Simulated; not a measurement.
# GaAs: the cost of one run

Program: an electronic-structure code. Level of theory: DFT PBEsol, scalar-relativistic, plane waves, PAW. These are calculated values, not measurements.

1 further run of the same task is left out (set aside as unsound or not needed).

**1. The starting structure**

It takes space group P6_3mc (No. 186, hexagonal). Conventional cell: a = 3.989 Å, b = 3.989 Å, c = 6.576 Å, α = 90.00°, β = 90.00°, γ = 120.00°. Ga (site symmetry 3m) is surrounded by 4 As at 2.45 to 2.46 Å. Around As (site symmetry 3m) lie 4 Ga at 2.45 to 2.46 Å.

Structure file:

```
CELL_PARAMETERS angstrom
3.98908 0.00000 0.00000
-1.99454 3.45464 0.00000
0.00000 0.00000 6.57634
ATOMIC_POSITIONS crystal
Ga 0.33333 0.66667 0.99999
Ga 0.66667 0.33333 0.49999
As 0.33333 0.66667 0.37401
As 0.66667 0.33333 0.87401
```

It goes back to an entry of the Materials Project, which need not be the stable form.

This cell was relaxed beforehand with the same method: volume 22.66 Å³/atom, gap on the mesh 0.43 eV.

**2. Band edges over the zone of the host**

File input.yaml:

```yaml
crystal:
  lattice:
    - [3.9890780711, 0.0, 0.0]
    - [-1.9945390356, 3.4546429473, 0.0]
    - [0.0, 0.0, 6.5763360146]
  atoms:
    - { symbol: Ga, position: [0.3333333333, 0.6666666667, 0.9999931746] }
    - { symbol: Ga, position: [0.6666666667, 0.3333333333, 0.4999931746] }
    - { symbol: As, position: [0.3333333333, 0.6666666667, 0.3740068254] }
    - { symbol: As, position: [0.6666666667, 0.3333333333, 0.8740068254] }
basis:
  ecutwfc: 420
  xc_grid: 2
kpoints:
  mp_grid: { grid: [12, 12, 6] }
  band_path: { path: [VBM, CBM], npoints: 2 }
hamiltonian:
  xc: pbesol
scf:
  occupations: { method: gaussian, width: 0.02 }
output:
  forces: true
  stress: true
  eigenvalues: true
```

Started as:

```bash
$ dft run input.yaml --threads 4 --pin off --max-ram 10240MiB --backend cpu --events-out ev --progress --plain --runs-dir out
```

Q: Estimate wall time and peak memory on 4 threads of AMD EPYC 7B13 (Zen 3), shared host.

About 7.8 s, with a peak of 0.55 GiB.
